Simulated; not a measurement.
# Ga3Pt5: one candidate structure, part 3 of 4

Aim: relax Ga3Pt5 from this start, structure reported for this formula (Cmmm, No. 65), and see where it ends.

DFT PBE, scalar-relativistic, plane waves, PAW.

## (4) Relaxing cell and atoms

Input file input.yaml:

```yaml
crystal:
  lattice:
    - [3.7902758259, -4.0623310111, 0.0]
    - [3.7902758259, 4.0623310111, 0.0]
    - [0.0, 0.0, 3.9720404634]
  atoms:
    - { symbol: Ga, position: [0.7149370847, 0.2850629153, 0.5] }
    - { symbol: Ga, position: [0.2850629153, 0.7149370847, 0.5] }
    - { symbol: Ga, position: [0.0, 0.0, 0.0] }
    - { symbol: Pt, position: [0.0, 0.5, 0.0] }
    - { symbol: Pt, position: [0.5, 0.0, 0.0] }
    - { symbol: Pt, position: [0.5, 0.5, 0.0] }
    - { symbol: Pt, position: [0.2103624463, 0.2103624463, 0.5] }
    - { symbol: Pt, position: [0.7896375537, 0.7896375537, 0.5] }
basis:
  ecutwfc: 420
kpoints:
  mp_grid: { grid: [8, 8, 10] }
hamiltonian:
  xc: pbe
scf:
  occupations: { method: gaussian, width: 0.1 }
output:
  forces: true
  stress: true
  eigenvalues: true
  write_density: true
  write_potential: true
  elf: true
  volumetric_format: npy
relax:
  adjacent_minimum: "off"
  f_tol: 0.01
  max_steps: 80
  cell: { stress_tol: 0.05 }
```

Run with:

```sh
> dft run input.yaml --threads 1 --pin off --max-ram 2560MiB --backend cpu --events-out ev --progress --plain --runs-dir out
```

The log of the run:

```text
Warning: RAYON_NUM_THREADS=1 ignored (pool sized by the plan → 1); use --threads N
[... 9 set-up lines as earlier in the session ...]
Crystal: 8 atoms, lattice volume = 122.318 Å³
Basis set: ecut = 420 eV, 2385 PW (Γ), exchange–correlation on 80×80×54 points (8 copies of the dense FFT grid, shifted against one another)
Bands: 78, of which v1, the nominal top of the filled ones, is band 65 counted from 1 (64 counted from 0)
[... 1 set-up line as earlier in the session ...]
Space group: Cmmm (ITA 65), of the structure as read, at distance tolerance 5.0e-5 Å
k-points: 126 of 640
[... 8 set-up lines as earlier in the session ...]
SCF iter   1: F=—  HF=-73968.496941 eV  |F-HF|=—  |Δ(HF+E_count)|=         —  Δρ=3.90e-3  dr2=1.58e-2  ethr=1.77e-3  ⟨swp⟩=5.1  Hψ=31415  notcnv=0  defer=229
preconditioner: auto → Kerker (q_TF=auto, 2.753 Å⁻¹)  [metal: Δε(μ)=0.009 eV  Ē_g=12.413 eV  σ=0.100 eV  W_gap=0.05  n_scr=38 (ndim 8)  ℏωp=31.7 eV  f_vac=0.000  D(μ)=2.43/eV (n_scr^D=10)]
SCF iter   2: F=—  HF=-73968.501861 eV  |F-HF|=—  |Δ(HF+E_count)|=   4.92e-3  Δρ=2.11e-3  dr2=5.02e-3  ethr=1.22e-5  ⟨swp⟩=2.0  Hψ=14265  notcnv=0  defer=238
SCF iter   3: F=—  HF=-73968.501799 eV  |F-HF|=—  |Δ(HF+E_count)|=   6.21e-5  Δρ=3.44e-4  dr2=2.55e-4  ethr=3.89e-6  ⟨swp⟩=2.0  Hψ=12304  notcnv=0  defer=238
SCF iter   4: F=—  HF=-73968.501755 eV  |F-HF|=—  |Δ(HF+E_count)|=   4.42e-5  Δρ=1.56e-4  dr2=3.02e-5  ethr=1.97e-7  ⟨swp⟩=2.0  Hψ=14606  notcnv=0  defer=238
SCF iter   5: F=—  HF=-73968.501740 eV  |F-HF|=—  |Δ(HF+E_count)|=   1.47e-5  Δρ=6.89e-5  dr2=7.72e-6  ethr=2.34e-8  ⟨swp⟩=2.0  Hψ=13804  notcnv=0  defer=238
SCF iter   6: F=—  HF=-73968.501736 eV  |F-HF|=—  |Δ(HF+E_count)|=   3.69e-6  Δρ=2.49e-5  dr2=1.02e-6  ethr=5.98e-9  ⟨swp⟩=2.0  Hψ=14356  notcnv=0  defer=238
SCF iter   7: F=-73968.501736 eV  HF=-73968.501736 eV  |F-HF|=2.32e-8  |Δ(HF+E_count)|=   1.22e-7  Δρ=5.78e-6  dr2=4.96e-8  ethr=7.75e-11  ⟨swp⟩=10.3  Hψ=73012  notcnv=0
SCF 1 converged in 7 iterations: F = -73968.501736 eV  dr2 = 4.96e-8
relax step   1: F+E_penalty+E_count = -73968.50173613 eV  Δ(F+E_penalty+E_count) = +0.000e0 eV  max|allowed force component| = 1.180e-1 eV/Å  Δτ_max = 0.0000 Å  P = +0.005 GPa  Ω = 122.318 Å³  (7 SCF iters, dr2 threshold 1.00e-7 eV, accepted)
Crystal: 8 atoms, lattice volume = 122.529 Å³
Basis set: ecut = 420 eV, 2401 PW (Γ), exchange–correlation on 80×80×54 points (8 copies of the dense FFT grid, shifted against one another)
[... 2 set-up lines as earlier in the session ...]
iter 1 solved again at ethr=4.11e-6 eV; its pass at ethr=3.10e-3 eV (dr2=5.30e-3 eV) is discarded
SCF iter   1: F=—  HF=-73968.506855 eV  |F-HF|=—  |Δ(HF+E_count)|=         —  Δρ=2.28e-3  dr2=5.26e-3  ethr=4.11e-6  ⟨swp⟩=2.0  Hψ=45135  notcnv=0
preconditioner: auto → Kerker (q_TF=auto, 2.752 Å⁻¹)  [metal: Δε(μ)=0.013 eV  Ē_g=12.398 eV  σ=0.100 eV  W_gap=0.07  n_scr=38 (ndim 8)  ℏωp=31.6 eV  f_vac=0.000  D(μ)=2.57/eV (n_scr^D=18)]
SCF iter   2: F=—  HF=-73968.506126 eV  |F-HF|=—  |Δ(HF+E_count)|=   7.29e-4  Δρ=1.26e-3  dr2=1.82e-3  ethr=4.08e-6  ⟨swp⟩=1.0  Hψ=9832  notcnv=0
SCF iter   3: F=—  HF=-73968.505773 eV  |F-HF|=—  |Δ(HF+E_count)|=   3.53e-4  Δρ=1.42e-4  dr2=4.71e-5  ethr=1.41e-6  ⟨swp⟩=2.0  Hψ=12768  notcnv=0
SCF iter   4: F=—  HF=-73968.505766 eV  |F-HF|=—  |Δ(HF+E_count)|=   7.04e-6  Δρ=6.32e-5  dr2=6.36e-6  ethr=3.65e-8  ⟨swp⟩=2.1  Hψ=15935  notcnv=0
SCF iter   5: F=—  HF=-73968.505762 eV  |F-HF|=—  |Δ(HF+E_count)|=   3.67e-6  Δρ=2.98e-5  dr2=2.00e-6  ethr=4.93e-9  ⟨swp⟩=2.0  Hψ=12823  notcnv=0
SCF iter   6: F=-73968.505762 eV  HF=-73968.505762 eV  |F-HF|=3.41e-7  |Δ(HF+E_count)|=   4.55e-7  Δρ=9.78e-6  dr2=4.09e-7  ethr=6.20e-10  ⟨swp⟩=8.6  Hψ=66043  notcnv=0
SCF 2 converged in 6 iterations: F = -73968.505762 eV  dr2 = 4.09e-7
  Residual-converged pass: ⟨swp⟩=1.0  Hψ=10334  notcnv=0  max |occ|·‖R‖ = 7.1e-9 eV (tolerance 1.0e-8 eV)  dr2=4.09e-7  dr2_onsite=1.07e-8  max |Δocc| = 1.1e-10
relax step   2: F+E_penalty+E_count = -73968.50576165 eV  Δ(F+E_penalty+E_count) = -4.026e-3 eV  max|allowed force component| = 1.760e-2 eV/Å  Δτ_max = 0.0211 Å  P = -0.265 GPa  Ω = 122.529 Å³  energy of the carried Pulay correction = -1.075e-4 eV  (6 SCF iters, dr2 threshold 8.00e-7 eV, accepted)
Crystal: 8 atoms, lattice volume = 122.195 Å³
Basis set: ecut = 420 eV, 2377 PW (Γ), exchange–correlation on 80×80×54 points (8 copies of the dense FFT grid, shifted against one another)
iter 1 solved again at ethr=2.90e-7 eV; its pass at ethr=3.10e-3 eV (dr2=3.74e-4 eV) is discarded
SCF iter   1: F=—  HF=-73968.506129 eV  |F-HF|=—  |Δ(HF+E_count)|=         —  Δρ=6.17e-4  dr2=3.44e-4  ethr=2.90e-7  ⟨swp⟩=2.1  Hψ=38358  notcnv=0
preconditioner: auto → Kerker (q_TF=auto, 2.753 Å⁻¹)  [metal: Δε(μ)=0.008 eV  Ē_g=12.419 eV  σ=0.100 eV  W_gap=0.04  n_scr=38 (ndim 8)  ℏωp=31.7 eV  f_vac=0.000  D(μ)=2.57/eV (n_scr^D=18)]
SCF iter   2: F=—  HF=-73968.506072 eV  |F-HF|=—  |Δ(HF+E_count)|=   5.67e-5  Δρ=3.20e-4  dr2=1.03e-4  ethr=2.67e-7  ⟨swp⟩=1.0  Hψ=9828  notcnv=0
SCF iter   3: F=—  HF=-73968.506053 eV  |F-HF|=—  |Δ(HF+E_count)|=   1.90e-5  Δρ=6.61e-5  dr2=7.97e-6  ethr=8.00e-8  ⟨swp⟩=2.0  Hψ=13780  notcnv=0
SCF iter   4: F=—  HF=-73968.506049 eV  |F-HF|=—  |Δ(HF+E_count)|=   3.64e-6  Δρ=2.95e-5  dr2=1.79e-6  ethr=6.18e-9  ⟨swp⟩=2.0  Hψ=13489  notcnv=0
iter 5 did not close the SCF: its close was put off for the readings that it lacked (scf_convergence_deferred on its scf_iter line)
SCF iter   5: F=-73968.506049 eV  HF=-73968.506049 eV  |F-HF|=1.24e-7  |Δ(HF+E_count)|=   4.20e-7  Δρ=1.19e-5  dr2=1.91e-7  ethr=1.39e-9  ⟨swp⟩=2.0  Hψ=15093  notcnv=0
SCF iter   6: F=-73968.506049 eV  HF=-73968.506049 eV  |F-HF|=1.93e-8  |Δ(HF+E_count)|=   4.16e-8  Δρ=2.99e-6  dr2=2.43e-8  ethr=1.48e-10  ⟨swp⟩=5.7  Hψ=59553  notcnv=0
SCF 3 converged in 6 iterations: F = -73968.506049 eV  dr2 = 2.43e-8
relax step   3: F+E_penalty+E_count = -73968.50604867 eV  Δ(F+E_penalty+E_count) = -2.870e-4 eV  max|allowed force component| = 7.769e-3 eV/Å  Δτ_max = 0.0034 Å  P = +0.280 GPa  Ω = 122.195 Å³  energy of the carried Pulay correction = +6.230e-5 eV  (6 SCF iters, dr2 threshold 3.46e-7 eV, accepted)
[... 13 lines left out ...]
relax step   4: F+E_penalty+E_count = -73968.50612799 eV  Δ(F+E_penalty+E_count) = -7.933e-5 eV  max|allowed force component| = 2.803e-3 eV/Å  Δτ_max = 0.0005 Å  P = +0.018 GPa  Ω = 122.360 Å³  energy of the carried Pulay correction = -2.161e-5 eV  (6 SCF iters, dr2 threshold 2.58e-7 eV, accepted)
[... 1 set-up line as earlier in the session ...]
iter 1 solved again at ethr=1.83e-8 eV; its pass at ethr=3.10e-3 eV (dr2=2.37e-5 eV) is discarded
SCF iter   1: F=—  HF=-73968.506077 eV  |F-HF|=—  |Δ(HF+E_count)|=         —  Δρ=1.35e-4  dr2=5.03e-7  ethr=1.83e-8  ⟨swp⟩=3.3  Hψ=59308  notcnv=0
preconditioner: auto → Kerker (q_TF=auto, 2.752 Å⁻¹)  [metal: Δε(μ)=0.005 eV  Ē_g=12.408 eV  σ=0.100 eV  W_gap=0.03  n_scr=38 (ndim 8)  ℏωp=31.7 eV  f_vac=0.000  D(μ)=2.57/eV (n_scr^D=18)]
SCF iter   2: F=—  HF=-73968.506130 eV  |F-HF|=—  |Δ(HF+E_count)|=   5.36e-5  Δρ=6.88e-5  dr2=1.29e-7  ethr=3.90e-10  ⟨swp⟩=1.9  Hψ=10136  notcnv=0
SCF iter   3: F=—  HF=-73968.506146 eV  |F-HF|=—  |Δ(HF+E_count)|=   1.59e-5  Δρ=8.91e-7  dr2=4.09e-10  ethr=9.98e-11  ⟨swp⟩=1.0  Hψ=9828  notcnv=0
SCF iter   4: F=—  HF=-73968.506146 eV  |F-HF|=—  |Δ(HF+E_count)|=  4.66e-10  Δρ=3.73e-7  dr2=9.79e-11  ethr=1.00e-12  ⟨swp⟩=2.1  Hψ=14587  notcnv=0
iter 5 did not close the SCF: its close was put off for the readings that it lacked (scf_convergence_deferred on its scf_iter line)
SCF iter   5: F=-73968.506146 eV  HF=-73968.506146 eV  |F-HF|=1.46e-11  |Δ(HF+E_count)|=  2.91e-11  Δρ=1.24e-7  dr2=2.07e-11  ethr=1.00e-12  ⟨swp⟩=1.0  Hψ=9828  notcnv=0
iter 6 did not close the SCF: its close was put off for the readings that it lacked (scf_convergence_deferred on its scf_iter line)
SCF iter   6: F=-73968.506146 eV  HF=-73968.506146 eV  |F-HF|=1.46e-11  |Δ(HF+E_count)|=  1.46e-11  Δρ=3.85e-8  dr2=3.91e-12  ethr=1.00e-12  ⟨swp⟩=1.0  Hψ=9828  notcnv=0
iter 7 did not close the SCF: its close was put off for the readings that it lacked (scf_convergence_deferred on its scf_iter line)
SCF iter   7: F=-73968.506146 eV  HF=-73968.506146 eV  |F-HF|=1.46e-11  |Δ(HF+E_count)|=    0.00e0  Δρ=1.13e-8  dr2=2.54e-13  ethr=1.00e-12  ⟨swp⟩=1.0  Hψ=9828  notcnv=0
iter 8 did not close the SCF: its close was put off for the readings that it lacked (scf_convergence_deferred on its scf_iter line)
SCF iter   8: F=-73968.506146 eV  HF=-73968.506146 eV  |F-HF|=4.37e-11  |Δ(HF+E_count)|=  2.91e-11  Δρ=6.95e-9  dr2=4.56e-14  ethr=1.00e-12  ⟨swp⟩=1.0  Hψ=9828  notcnv=0
SCF iter   9: F=-73968.506146 eV  HF=-73968.506146 eV  |F-HF|=0.00e0  |Δ(HF+E_count)|=  2.91e-11  Δρ=1.84e-9  dr2=2.63e-15  ethr=1.00e-12  ⟨swp⟩=3.0  Hψ=31979  notcnv=0
SCF 5 converged in 9 iterations: F = -73968.506146 eV  dr2 = 2.63e-15
relax step   5: F+E_penalty+E_count = -73968.50614614 eV  Δ(F+E_penalty+E_count) = -1.814e-5 eV  max|allowed force component| = 2.794e-3 eV/Å  Δτ_max = 0.0000 Å  P = +0.018 GPa  Ω = 122.360 Å³  stress off target by 3.43e-2 GPa  SCF on the basis re-selected at this cell (its energy is not comparable with the rows above)  (9 SCF iters)
basis re-selected at this cell: Δ(F+E_penalty+E_count) = -1.814e-5 eV, ΔP = -0.000 GPa vs the last step (what re-selecting the basis moved, of the pressure what is left beyond the Pulay correction that the steps carried, after the strain that the cell walked since its last selection, with what the two solves' SCF thresholds leave and, on support functions, any second-order correction that the steps lacked; it is no measure of the basis error at this ecutwfc). This SCF's stress stands 3.43e-2 GPa from its target on what of the cell is left free (relax.cell.stress_tol is 5.00e-2 GPa) and its largest allowed force component is 2.79e-3 eV/Å (relax.f_tol is 1.00e-2 eV/Å): within both
SCF converged after 9 iterations
Free energy (F): -73968.506146 eV
Harris-Foulkes:  -73968.506146 eV  (|F-HF|=0.00e0)
Internal energy: -73968.493320 eV  (E = F + TS)
E sigma→0 (E₀):  -73968.499733 eV
Entropy (-TS):   -0.012826 eV (-1.603 meV/atom)
Fermi energy:    19.395959 eV
--- Per-component energies (eV) ---
  E_band       = -771.898011
  E_kinetic    = 3541.926328
  E_local      = -12623.019233  (includes V_loc(G=0)·N_el)
  E_nonlocal   = 2278.846816
  E_hartree    = 5205.664064
  E_xc         = -1517.528151
  E_vxc        = -1690.505472  (∫ρ·V_xc dr)
  E_paw        = -53245.110895  (= ΣΔE_a)
  E_vpaw       = -2690.475227  (= ΣTr[D̂ρ^β])
  E_aug_tail   = 0.000651  (compensation charges beyond the density's cutoff)
  E_ewald      = -17609.272900
  E_smearing   = -0.012826  (= −TS)
  E_closure    = -0.000000  (closes the sum)
  Σ components = -73968.506146   (vs F -73968.506146, Δ=0.00e0)
--- Forces (eV/Å), atoms counted from 1 ---
  atom   1  Ga     0.00000000     0.00111134     0.00000000
  atom   2  Ga     0.00000000    -0.00111134     0.00000000
  atom   3  Ga     0.00000000     0.00000000     0.00000000
  atom   4  Pt     0.00000000     0.00000000     0.00000000
  atom   5  Pt    -0.00000000    -0.00000000     0.00000000
  atom   6  Pt     0.00000000     0.00000000     0.00000000
  atom   7  Pt     0.00279419     0.00000000     0.00000000
  atom   8  Pt    -0.00279419     0.00000000     0.00000000
  max |Σ_I F_I| component: 0.00e0 eV/Å
--- Stress (GPa, compression-positive) ---
        0.034253       0.000000       0.000000
        0.000000      -0.012092       0.000000
        0.000000       0.000000       0.032695
  P = ⅓ Tr σ = 0.0183 GPa (0.183 kbar)
--- Band table (eV; the first three rows and the last of 126) ---
  k-point 0: bands = ["-79.2875", "-79.2861", "-79.1947", "-79.1945", "-79.0996", "-33.6162", "-33.5976", "-33.5730", "-33.5481", "-33.5358", "-33.5338", "-33.5209", "-33.4735", "-33.4448", "-33.4210", "-33.4090", "-33.3852", "-33.3539", "-33.3028", "-33.2217", "4.0106", "4.0124", "4.0602", "4.0728", "4.0761", "4.0809", "4.0960", "4.1138", "4.1169", "4.1482", "4.1687", "4.1735", "4.1753", "4.2267", "4.2476", "7.8384", "11.2843", "11.6253", "12.9243", "13.0331", "13.8203", "13.8383", "13.8475", "13.9976", "14.2155", "14.2385", "14.4652", "14.8040", "15.7877", "15.9893", "16.0161", "16.2180", "16.3545", "16.5529", "16.9195", "17.1333", "17.3117", "17.3117", "17.7159", "17.7279", "17.9589", "18.0346", "18.0574", "18.3567", "19.1305", "19.6007", "20.2317", "20.3172", "22.1860", "23.7094", "24.4470", "24.5946", "24.9813", "26.2347", "26.5453", "26.6654", "26.9078", "27.5008"]
  k-point 1: bands = ["-79.2875", "-79.2861", "-79.1947", "-79.1945", "-79.0996", "-33.6135", "-33.5952", "-33.5860", "-33.5388", "-33.5352", "-33.5347", "-33.5308", "-33.4733", "-33.4351", "-33.4173", "-33.4120", "-33.3879", "-33.3535", "-33.3032", "-33.2219", "4.0165", "4.0175", "4.0640", "4.0685", "4.0764", "4.0857", "4.0890", "4.1117", "4.1155", "4.1447", "4.1693", "4.1743", "4.1753", "4.2301", "4.2455", "7.9499", "11.3313", "11.5535", "12.9871", "13.0414", "13.7459", "13.8391", "13.9276", "13.9719", "14.2905", "14.3926", "14.5013", "14.8652", "15.5720", "15.7456", "16.0047", "16.3212", "16.5069", "16.7385", "16.7857", "17.1498", "17.2357", "17.2746", "17.6589", "17.7107", "17.8281", "17.9288", "18.0262", "18.0835", "19.4302", "19.5048", "20.2777", "20.5321", "22.4293", "23.1671", "23.5900", "24.7656", "25.5219", "25.8901", "26.4411", "26.5432", "26.7109", "26.9504"]
  k-point 2: bands = ["-79.2873", "-79.2861", "-79.1949", "-79.1945", "-79.0996", "-33.6068", "-33.6058", "-33.5887", "-33.5502", "-33.5370", "-33.5331", "-33.5264", "-33.4743", "-33.4205", "-33.4159", "-33.4076", "-33.3955", "-33.3524", "-33.3042", "-33.2225", "4.0317", "4.0320", "4.0606", "4.0693", "4.0749", "4.0777", "4.0953", "4.1022", "4.1195", "4.1361", "4.1688", "4.1749", "4.1751", "4.2383", "4.2390", "8.2805", "11.3870", "11.4313", "13.0201", "13.1449", "13.6337", "13.6516", "14.1059", "14.1308", "14.5223", "14.5916", "14.6785", "15.0153", "15.3304", "15.4866", "16.0189", "16.2602", "16.4218", "16.7945", "16.8609", "17.0499", "17.1524", "17.2319", "17.4008", "17.4460", "17.4612", "17.9171", "17.9175", "18.1794", "19.1897", "20.0981", "20.1335", "21.2992", "22.2512", "22.4883", "22.6064", "24.3517", "24.9428", "25.0947", "25.9919", "26.1773", "26.9446", "27.0059"]
  k-point 125: bands = ["-79.2869", "-79.2861", "-79.1945", "-79.1945", "-79.1003", "-33.6254", "-33.5873", "-33.5812", "-33.5435", "-33.5192", "-33.5050", "-33.4533", "-33.4526", "-33.4434", "-33.4241", "-33.4185", "-33.3830", "-33.3791", "-33.3514", "-33.2849", "4.0406", "4.0690", "4.0801", "4.0836", "4.0884", "4.1000", "4.1081", "4.1109", "4.1356", "4.1549", "4.1572", "4.1616", "4.1905", "4.2072", "4.2588", "11.4512", "11.4597", "11.8787", "12.2245", "12.3541", "13.3961", "14.0760", "14.1426", "14.3556", "14.6380", "14.6953", "14.7068", "14.7401", "15.1792", "15.2586", "15.2942", "15.5017", "15.8102", "16.1528", "16.4879", "16.5017", "16.5197", "16.5827", "16.6042", "17.1297", "17.3561", "17.3739", "17.4226", "17.9867", "19.1594", "19.2303", "19.7894", "20.0141", "23.4932", "25.4065", "25.4624", "25.6728", "26.4406", "26.5972", "26.7423", "26.7797", "27.3780", "27.6662"]
--- Relaxed structure (4 steps of the walk, 4 accepted, 1 SCFs on fresh bases) ---
  F+E_penalty+E_count = -73968.50614614 eV   max|allowed force component| = 2.794e-3 eV/Å   (the final SCF, on the basis selected at the relaxed cell)
  cell:  # Å, volume = 122.3603 Å³
    - [3.779018429985676, -4.0497668319607705, 0.0]
    - [3.779018429985676, 4.0497668319607705, 0.0]
    - [0.0, 0.0, 3.997619962964646]
  atoms:
    - { symbol: Ga, position: [0.7133143281982723, 0.2866856718017274, 0.49999999999999994] }
    - { symbol: Ga, position: [0.2866856718017274, 0.7133143281982723, 0.49999999999999994] }
    - { symbol: Ga, position: [-5.005846247084424e-20, -5.005846247084423e-20, 0.0] }
    - { symbol: Pt, position: [0.0, 0.49999999999999994, 0.0] }
    - { symbol: Pt, position: [0.49999999999999994, 0.0, 0.0] }
    - { symbol: Pt, position: [0.49999999999999994, 0.49999999999999994, 0.0] }
    - { symbol: Pt, position: [0.2073427733742023, 0.2073427733742023, 0.49999999999999994] }
    - { symbol: Pt, position: [0.7926572266257976, 0.7926572266257976, 0.49999999999999994] }
```

Wall time 8.4 min (1 thread of Arm Neoverse V1, shared host); peak memory 1 GiB.

Step by step:

| step | E - E(step 1) (eV/cell) | largest force component (eV/Å) | pressure (GPa) | volume (Å³) |
| --- | --- | --- | --- | --- |
| 1 | 0.0000 | 0.1180 | 0.00 | 122.32 |
| 2 | -0.0040 | 0.0176 | -0.26 | 122.53 |
| 3 | -0.0043 | 0.0078 | 0.28 | 122.20 |
| 4 | -0.0044 | 0.0028 | 0.02 | 122.36 |
| 5 | -0.0044 | 0.0028 | 0.02 | 122.36 |

Step 1 is the start. Step 5 repeats the geometry before it on a plane-wave basis chosen anew for that cell, so its energy need not be comparable with the rows above.

Lengths and angles in the start's conventional setting:

|  | before | after | change |
| --- | --- | --- | --- |
| a (Å) | 7.581 | 7.558 | -0.3 % |
| b (Å) | 8.125 | 8.100 | -0.3 % |
| c (Å) | 3.972 | 3.998 | +0.6 % |
| volume (Å³/atom) | 15.29 | 15.30 | 0.0 % |
| shortest distance (Å) | 2.547 | 2.540 | -0.3 % |
| space group (0.01 Å) | Cmmm | Cmmm | same |

The run keeps the 8 symmetry operations of the start, so it could not have lowered the symmetry.

Axes a, b and c in the maps are those of this run's conventional cell (a, b, c = 7.558, 8.100, 3.998 Å).

Density in a lattice plane of the grid's cell (edges 7.56 and 8.10 Å, at 0.000 of the third edge), which holds Ga and Pt.

Ten even steps from '0' (0.12 e/Å³) to '9' (52.47 e/Å³):
```
1000000000111000000000
0000000000000000000000
0000000000000000000000
0000011000000000110000
0000122100000001221000
0000011000000000110000
0000000000000000000000
0000000000000000000000
1100000000010000000001
2100000000393000000001
1100000000010000000001
0000000000000000000000
0000000000000000000000
0000011000000000110000
0000122100000001221000
0000011000000000110000
0000000000000000000000
0000000000000000000000
1000000000111000000000
9300000000121000000003
```
Columns run along the first of these edges and rows up along the second, over one cell in 22 and 20 even steps from the bottom left corner. Atoms in the plane (fractional): Ga at (0.00, 0.00), Ga at (0.50, 0.50), Pt at (0.25, 0.25), Pt at (0.75, 0.75), Pt at (0.25, 0.75), Pt at (0.75, 0.25), Pt at (0.00, 0.50), Pt at (0.50, 0.00).

ELF in the same plane.

Ten even steps from ' ' (0.04) to '@' (0.69):
```
    ::--::::::::--**@@@@@@**--::::::::--::  
::::----------------++##++----------------::
::::--==++****==--------------==****++==--::
..::--++%%@@@@%%==--::::::--==%%@@@@%%++--::
..::--**@@@@@@@@**--::..::--**@@@@@@@@**--::
::::--==%%@@@@%%++--::..::--++%%@@@@%%==--::
--------==****++==--::::::--==++****==------
##++----------------::::::----------------++
@@@@**--::::::::--::      ::--::::::::--**@@
@@@@%%==::....::::::  **  ::::::....::==%%@@
@@@@**--::::::::--::      ::--::::::::--**@@
##++----------------::::::----------------++
--------==****++==--::::::--==++****==------
::::--==%%@@@@%%++--::..::--++%%@@@@%%==--::
..::--**@@@@@@@@**--::..::--**@@@@@@@@**--::
..::--++%%@@@@%%==--::::::--==%%@@@@%%++--::
::::--==++****==--------------==****++==--::
::::----------------++##++----------------::
    ::--::::::::--**@@@@@@**--::::::::--::  
**  ::::::....::==%%@@@@@@%%==::....::::::  
```
Columns run along the first of these edges and rows up along the second, over one cell in 22 and 20 even steps from the bottom left corner. Atoms in the plane (fractional): Ga at (0.00, 0.00), Ga at (0.50, 0.50), Pt at (0.25, 0.25), Pt at (0.75, 0.75), Pt at (0.25, 0.75), Pt at (0.75, 0.25), Pt at (0.00, 0.50), Pt at (0.50, 0.00).

Both are smooth fields of the valence electrons: close to the nuclei they are not physical.

[end of part 3 of 4]
